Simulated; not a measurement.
# ZrS: a response run at many settings, part 2 of 3

Aim: for ZrS, find the equilibrium cell, relax to small forces and stress and test how the response depends on the settings, sound and unsound.

DFT LDA, scalar-relativistic, plane waves, PAW.

**4. The relaxation**

The COD entry's cell or inner coordinates are ideal or old and differ from later refinements, so a difference from it is no clean test against experiment.

File input.yaml:

```yaml
crystal:
  lattice:
    - [0.0, 2.5690932212, 2.5690932212]
    - [2.5690932212, 0.0, 2.5690932212]
    - [2.5690932212, 2.5690932212, 0.0]
  atoms:
    - { symbol: Zr, position: [0.0, 0.0, 0.0] }
    - { symbol: S, position: [0.5, 0.5, 0.5] }
basis:
  ecutwfc: 420
kpoints:
  mp_grid: { grid: [14, 14, 14] }
hamiltonian:
  xc: lda
scf:
  occupations: { method: gaussian, width: 0.1 }
output:
  forces: true
  stress: true
  eigenvalues: true
relax:
  adjacent_minimum: "off"
  f_tol: 0.005
  max_steps: 80
  cell: { stress_tol: 0.05 }
```

Started as:

```sh
dft run input.yaml --threads 1 --pin off --max-ram 3072MiB --backend cpu --events-out ev --progress --plain --runs-dir out
```

Standard output, cut to the lines that bear on the results:

```text
Warning: RAYON_NUM_THREADS=1 ignored (pool sized by the plan → 1); use --threads N
[...]
Pseudopotentials: kind: paw
Pseudopotential: Zr, paw, valence charge 12, recommended cutoff 420 eV (normal), Zr.paw
Pseudopotential: S, paw, valence charge 6, recommended cutoff 420 eV (normal), S.paw
Functional definition: SPW92
[...]
Crystal: 2 atoms, lattice volume = 33.913 Å³
Basis set: ecut = 420 eV, 645 PW (Γ)
[...]
  F+E_penalty+E_count = -4950.19120320 eV   max|allowed force component| = 2.416e-30 eV/Å   (the final SCF, on the basis selected at the relaxed cell)
  cell:  # Å, volume = 33.8210 Å³
    - [3.6016796987829896e-37, 2.5667624755221725, 2.5667624755221725]
    - [2.5667624755221725, -4.267374077550056e-34, 2.5667624755221725]
    - [2.5667624755221725, 2.5667624755221725, -5.7923840077199505e-34]
  atoms:
    - { symbol: Zr, position: [-2.8112009450864867e-35, 1.874133963391086e-35, 3.123556605651715e-35] }
    - { symbol: S, position: [0.5, 0.5, 0.5] }
```

It took 35 s on 1 thread of Intel Xeon at 2.50GHz (Skylake/Cascade Lake), shared host; peak memory 0.37 GiB.

Relaxation path:

| step | E - E(step 1) (eV/cell) | largest force component (eV/Å) | pressure (GPa) | volume (Å³) |
| --- | --- | --- | --- | --- |
| 1 | 0.0000 | 0.0000 | -0.42 | 33.91 |
| 2 | -0.0001 | 0.0000 | 0.21 | 33.78 |
| 3 | -0.0001 | 0.0000 | 0.00 | 33.82 |
| 4 | -0.0001 | 0.0000 | 0.00 | 33.82 |

Step 1 is the start. Step 4 repeats the geometry before it on a plane-wave basis chosen anew for that cell, so its energy need not be comparable with the rows above.

Lengths and angles in the start's conventional setting:

|  | before | after | change |
| --- | --- | --- | --- |
| a (Å) | 5.138 | 5.134 | -0.1 % |
| b (Å) | 5.138 | 5.134 | -0.1 % |
| c (Å) | 5.138 | 5.134 | -0.1 % |
| volume (Å³/atom) | 16.96 | 16.91 | -0.3 % |
| shortest distance (Å) | 2.569 | 2.567 | -0.1 % |
| space group (0.01 Å) | Fm-3m | Fm-3m | same |

Forces and stress were held to the start's 48 operations: a distortion of lower symmetry was not tested.

**5. Relaxing to 0.001 eV/Å, with the smearing for a metal**

Response functions are second derivatives at a minimum, so forces and stress are first brought close to zero on the mesh and occupations that the response runs use.

File input.yaml:

```yaml
crystal:
  lattice:
    - [0.0, 2.5667624755, 2.5667624755]
    - [2.5667624755, 0.0, 2.5667624755]
    - [2.5667624755, 2.5667624755, 0.0]
  atoms:
    - { symbol: Zr, position: [0.0, 0.0, 0.0] }
    - { symbol: S, position: [0.5, 0.5, 0.5] }
basis:
  ecutwfc: 420
kpoints:
  mp_grid: { grid: [14, 14, 14] }
hamiltonian:
  xc: lda
scf:
  occupations: { method: fermi_dirac, width: 0.15 }
output:
  forces: true
  stress: true
  eigenvalues: true
relax:
  adjacent_minimum: "off"
  f_tol: 0.001
  max_steps: 60
  cell: { stress_tol: 0.01 }
```

Started as:

```sh
dft run input.yaml --threads 1 --pin off --max-ram 3072MiB --backend cpu --events-out ev --progress --plain --runs-dir out
```

Standard output, cut to the lines that bear on the results:

```text
Warning: RAYON_NUM_THREADS=1 ignored (pool sized by the plan → 1); use --threads N
band count auto-derived: 14 (N_el = 18.0; filled up to band 9; 13 by the electrons, moments and atoms)
[...]
Pseudopotentials: kind: paw
Pseudopotential: Zr, paw, valence charge 12, recommended cutoff 420 eV (normal), Zr.paw
Pseudopotential: S, paw, valence charge 6, recommended cutoff 420 eV (normal), S.paw
Functional definition: SPW92
[...]
Crystal: 2 atoms, lattice volume = 33.821 Å³
[...]
  F+E_penalty+E_count = -4950.23589976 eV   max|allowed force component| = 2.268e-30 eV/Å   (the final SCF, on the basis selected at the relaxed cell)
  cell:  # Å, volume = 33.8791 Å³
    - [-7.643058049343385e-34, 2.5682303312544548, 2.5682303312544548]
    - [2.5682303312544548, -5.6049092361851485e-34, 2.5682303312544548]
    - [2.5682303312544548, 2.5682303312544548, -4.0762976263164716e-34]
  atoms:
    - { symbol: Zr, position: [1.5143465840034905e-36, -4.396490082599236e-37, -1.4166468043919413e-36] }
    - { symbol: S, position: [0.5, 0.5, 0.5] }
```

Run time: 28 s. Hardware: 1 thread of Intel Xeon at 2.50GHz (Skylake/Cascade Lake), shared host; peak memory 0.37 GiB.

The steps of the relaxation:

| step | energy from step 1 (eV/cell) | largest force component (eV/Å) | pressure (GPa) | volume (Å³) |
| --- | --- | --- | --- | --- |
| 1 | 0.0000 | 0.0000 | 0.27 | 33.82 |
| 2 | 0.0000 | 0.0000 | -0.12 | 33.91 |
| 3 | 0.0000 | 0.0000 | 0.00 | 33.88 |
| 4 | 0.0000 | 0.0000 | 0.00 | 33.88 |

Step 1 is the start. Step 4 repeats the geometry before it on a plane-wave basis chosen anew for that cell, so its energy need not be comparable with the rows above.

Lengths and angles in the start's conventional setting:

|  | before | after | change |
| --- | --- | --- | --- |
| a (Å) | 5.134 | 5.136 | +0.1 % |
| b (Å) | 5.134 | 5.136 | +0.1 % |
| c (Å) | 5.134 | 5.136 | +0.1 % |
| volume (Å³/atom) | 16.91 | 16.94 | +0.2 % |
| shortest distance (Å) | 2.567 | 2.568 | +0.1 % |
| space group (0.01 Å) | Fm-3m | Fm-3m | same |

Forces and stress were held to the start's 48 operations: a distortion of lower symmetry was not tested.

**6. The reference run: phonons at Γ**

File input.yaml:

```yaml
crystal:
  lattice:
    - [0.0, 2.5682303313, 2.5682303313]
    - [2.5682303313, 0.0, 2.5682303313]
    - [2.5682303313, 2.5682303313, 0.0]
  atoms:
    - { symbol: Zr, position: [0.0, 0.0, 0.0] }
    - { symbol: S, position: [0.5, 0.5, 0.5] }
basis:
  ecutwfc: 420
kpoints:
  mp_grid: { grid: [14, 14, 14] }
hamiltonian:
  xc: lda
scf:
  occupations: { method: fermi_dirac, width: 0.15 }
output:
  eigenvalues: true
phonons:
  method: dfpt
```

Started as:

```sh
dft run input.yaml --threads 1 --pin off --max-ram 3072MiB --backend cpu --events-out ev --progress --plain --runs-dir out
```

Standard output, cut to the lines that bear on the results:

```text
Warning: RAYON_NUM_THREADS=1 ignored (pool sized by the plan → 1); use --threads N
band count auto-derived: 14 (N_el = 18.0; filled up to band 9; 13 by the electrons, moments and atoms)
[...]
Pseudopotentials: kind: paw
Pseudopotential: Zr, paw, valence charge 12, recommended cutoff 420 eV (normal), Zr.paw
Pseudopotential: S, paw, valence charge 6, recommended cutoff 420 eV (normal), S.paw
Functional definition: SPW92
[...]
Crystal: 2 atoms, lattice volume = 33.879 Å³
[...]
  k mesh reduced under 8 symmetry operations, with k and −k counted as one. Each operation leaves every solved perturbation unchanged. A smaller set is not used because it would not reduce the number of displacements times k-points to solve
  ASR residual: 1.419e-3 → 0.000e0 eV/Å²; symmetrization residual: 5.011e-7 eV/Å²
  ASR residual per site (eV/Å²): 1.42e-3 1.06e-4
  Γ frequencies (cm⁻¹): 0.00 0.00 0.00 270.62 270.62 270.62
  non-analytic LO–TO correction: not included (Born effective charges unavailable; polar crystals: no LO–TO splitting at Γ)
```

Wall time 89 s (1 thread of Intel Xeon at 2.50GHz (Skylake/Cascade Lake), shared host); peak memory 0.67 GiB.

Optical levels at the zone centre, without the three acoustic modes (i: imaginary):

```
cm⁻¹  modes
 271      3
```

**7. The same with SCF threshold 1e-12 eV**

Edit input.yaml of step 6 so:

```diff
@@ -16,2 +16,3 @@
   occupations: { method: fermi_dirac, width: 0.15 }
+  convergence: { dr2_threshold: 1.0e-12 }
 output:
```

Started as:

```sh
dft run input.yaml --threads 1 --pin off --max-ram 3072MiB --backend cpu --events-out ev --progress --plain --runs-dir out
```

Standard output, cut to the lines that bear on the results:

```text
[...]
SCF converged after 9 iterations
Free energy (F): -4950.235901 eV
[...]
E sigma→0 (E₀):  -4950.188990 eV
Entropy (-TS):   -0.093823 eV (-46.911 meV/atom)
Fermi energy:    15.399072 eV
[...]
--- Band table (eV; the first three rows and the last of 244) ---
[...]
  ASR residual: 1.570e-3 → 0.000e0 eV/Å²; symmetrization residual: 5.084e-8 eV/Å²
  ASR residual per site (eV/Å²): 1.57e-3 8.32e-5
  Γ frequencies (cm⁻¹): 0.00 0.00 0.00 270.62 270.62 270.62
  non-analytic LO–TO correction: not included (Born effective charges unavailable; polar crystals: no LO–TO splitting at Γ)
```

It took 93 s on 1 thread of Intel Xeon at 2.50GHz (Skylake/Cascade Lake), shared host; peak memory 0.66 GiB.

**8. The same with cutoff 300 eV**

Edit input.yaml of step 7 so:

```diff
@@ -9,3 +9,3 @@
 basis:
-  ecutwfc: 420
+  ecutwfc: 300
 kpoints:
@@ -16,3 +16,2 @@
   occupations: { method: fermi_dirac, width: 0.15 }
-  convergence: { dr2_threshold: 1.0e-12 }
 output:
```

Started as:

```sh
dft run input.yaml --threads 1 --pin off --max-ram 3072MiB --backend cpu --events-out ev --progress --plain --runs-dir out
```

Standard output, cut to the lines that bear on the results:

```text
Warning: basis.ecutwfc = 300 eV is below the records' recommended 420 eV, and the density's cutoff is lower with it unless basis.ecutrho_ratio is high enough to keep the records' density cutoff: compare with a run at a higher cutoff
Warning: RAYON_NUM_THREADS=1 ignored (pool sized by the plan → 1); use --threads N
band count auto-derived: 14 (N_el = 18.0; filled up to band 9; 13 by the electrons, moments and atoms)
[...]
Pseudopotentials: kind: paw
Pseudopotential: Zr, paw, valence charge 12, recommended cutoff 420 eV (normal), Zr.paw
[...]
--- Phonons (Γ-DFPT): 2 representative perturbations + reference, on 244 of 2744 k-points (Σ response iterations 6) ---
  k mesh reduced under 8 symmetry operations, with k and −k counted as one. Each operation leaves every solved perturbation unchanged. A smaller set is not used because it would not reduce the number of displacements times k-points to solve
  ASR residual: 1.521e-3 → 0.000e0 eV/Å²; symmetrization residual: 1.521e-6 eV/Å²
  ASR residual per site (eV/Å²): 1.52e-3 7.89e-6
  Γ frequencies (cm⁻¹): 0.00 0.00 0.00 273.48 273.48 273.48
  non-analytic LO–TO correction: not included (Born effective charges unavailable; polar crystals: no LO–TO splitting at Γ)
```

It took 51 s on 1 thread of Intel Xeon at 2.50GHz (Skylake/Cascade Lake), shared host; peak memory 0.56 GiB.

**9. Changed: mixing β = 1.5**

Edit input.yaml of step 8 so:

```diff
@@ -9,3 +9,3 @@
 basis:
-  ecutwfc: 300
+  ecutwfc: 420
 kpoints:
@@ -16,2 +16,4 @@
   occupations: { method: fermi_dirac, width: 0.15 }
+  max_iter: 80
+  mixing: { beta: 1.5 }
 output:
```

Started as:

```sh
dft run input.yaml --threads 1 --pin off --max-ram 3072MiB --backend cpu --events-out ev --progress --plain --runs-dir out
```

Standard output:

```text
Error: invalid value for `scf.mixing.beta`: must be finite and in (0, 1]; got 1.5
```

Run time: 0.19 s. Hardware: 1 thread of Intel Xeon at 2.50GHz (Skylake/Cascade Lake), shared host; peak memory 0.038 GiB.

The program refused the input.

**10. Trial: cutoff 500 eV**

Edit input.yaml of step 9 so:

```diff
@@ -9,3 +9,3 @@
 basis:
-  ecutwfc: 420
+  ecutwfc: 500
 kpoints:
@@ -16,4 +16,2 @@
   occupations: { method: fermi_dirac, width: 0.15 }
-  max_iter: 80
-  mixing: { beta: 1.5 }
 output:
```

Started as:

```sh
dft run input.yaml --threads 1 --pin off --max-ram 3072MiB --backend cpu --events-out ev --progress --plain --runs-dir out
```

Standard output, cut to the lines that bear on the results:

```text
Warning: RAYON_NUM_THREADS=1 ignored (pool sized by the plan → 1); use --threads N
band count auto-derived: 14 (N_el = 18.0; filled up to band 9; 13 by the electrons, moments and atoms)
[...]
Pseudopotentials: kind: paw
Pseudopotential: Zr, paw, valence charge 12, recommended cutoff 420 eV (normal), Zr.paw
Pseudopotential: S, paw, valence charge 6, recommended cutoff 420 eV (normal), S.paw
Functional definition: SPW92
[...]
Crystal: 2 atoms, lattice volume = 33.879 Å³
[...]
  k mesh reduced under 8 symmetry operations, with k and −k counted as one. Each operation leaves every solved perturbation unchanged. A smaller set is not used because it would not reduce the number of displacements times k-points to solve
  ASR residual: 1.471e-3 → 0.000e0 eV/Å²; symmetrization residual: 9.312e-7 eV/Å²
  ASR residual per site (eV/Å²): 1.47e-3 1.44e-4
  Γ frequencies (cm⁻¹): 0.00 0.00 0.00 270.62 270.62 270.62
  non-analytic LO–TO correction: not included (Born effective charges unavailable; polar crystals: no LO–TO splitting at Γ)
```

Wall time 93 s (1 thread of Intel Xeon at 2.50GHz (Skylake/Cascade Lake), shared host); peak memory 0.75 GiB.

**11. The same with cutoff 250 eV**

Edit input.yaml of step 10 so:

```diff
@@ -9,3 +9,3 @@
 basis:
-  ecutwfc: 500
+  ecutwfc: 250
 kpoints:
```

Started as:

```sh
dft run input.yaml --threads 1 --pin off --max-ram 3072MiB --backend cpu --events-out ev --progress --plain --runs-dir out
```

Standard output, cut to the lines that bear on the results:

```text
Warning: basis.ecutwfc = 250 eV is below the records' recommended 420 eV, and the density's cutoff is lower with it unless basis.ecutrho_ratio is high enough to keep the records' density cutoff: compare with a run at a higher cutoff
Warning: RAYON_NUM_THREADS=1 ignored (pool sized by the plan → 1); use --threads N
band count auto-derived: 14 (N_el = 18.0; filled up to band 9; 13 by the electrons, moments and atoms)
[...]
Pseudopotentials: kind: paw
Pseudopotential: Zr, paw, valence charge 12, recommended cutoff 420 eV (normal), Zr.paw
[...]
--- Phonons (Γ-DFPT): 2 representative perturbations + reference, on 244 of 2744 k-points (Σ response iterations 6) ---
  k mesh reduced under 8 symmetry operations, with k and −k counted as one. Each operation leaves every solved perturbation unchanged. A smaller set is not used because it would not reduce the number of displacements times k-points to solve
  ASR residual: 1.522e-3 → 0.000e0 eV/Å²; symmetrization residual: 3.022e-6 eV/Å²
  ASR residual per site (eV/Å²): 1.52e-3 6.08e-5
  Γ frequencies (cm⁻¹): 0.00 0.00 0.00 277.32 277.32 277.32
  non-analytic LO–TO correction: not included (Born effective charges unavailable; polar crystals: no LO–TO splitting at Γ)
```

Run time: 39 s. Hardware: 1 thread of Intel Xeon at 2.50GHz (Skylake/Cascade Lake), shared host; peak memory 0.5 GiB.

[end of part 2 of 3]
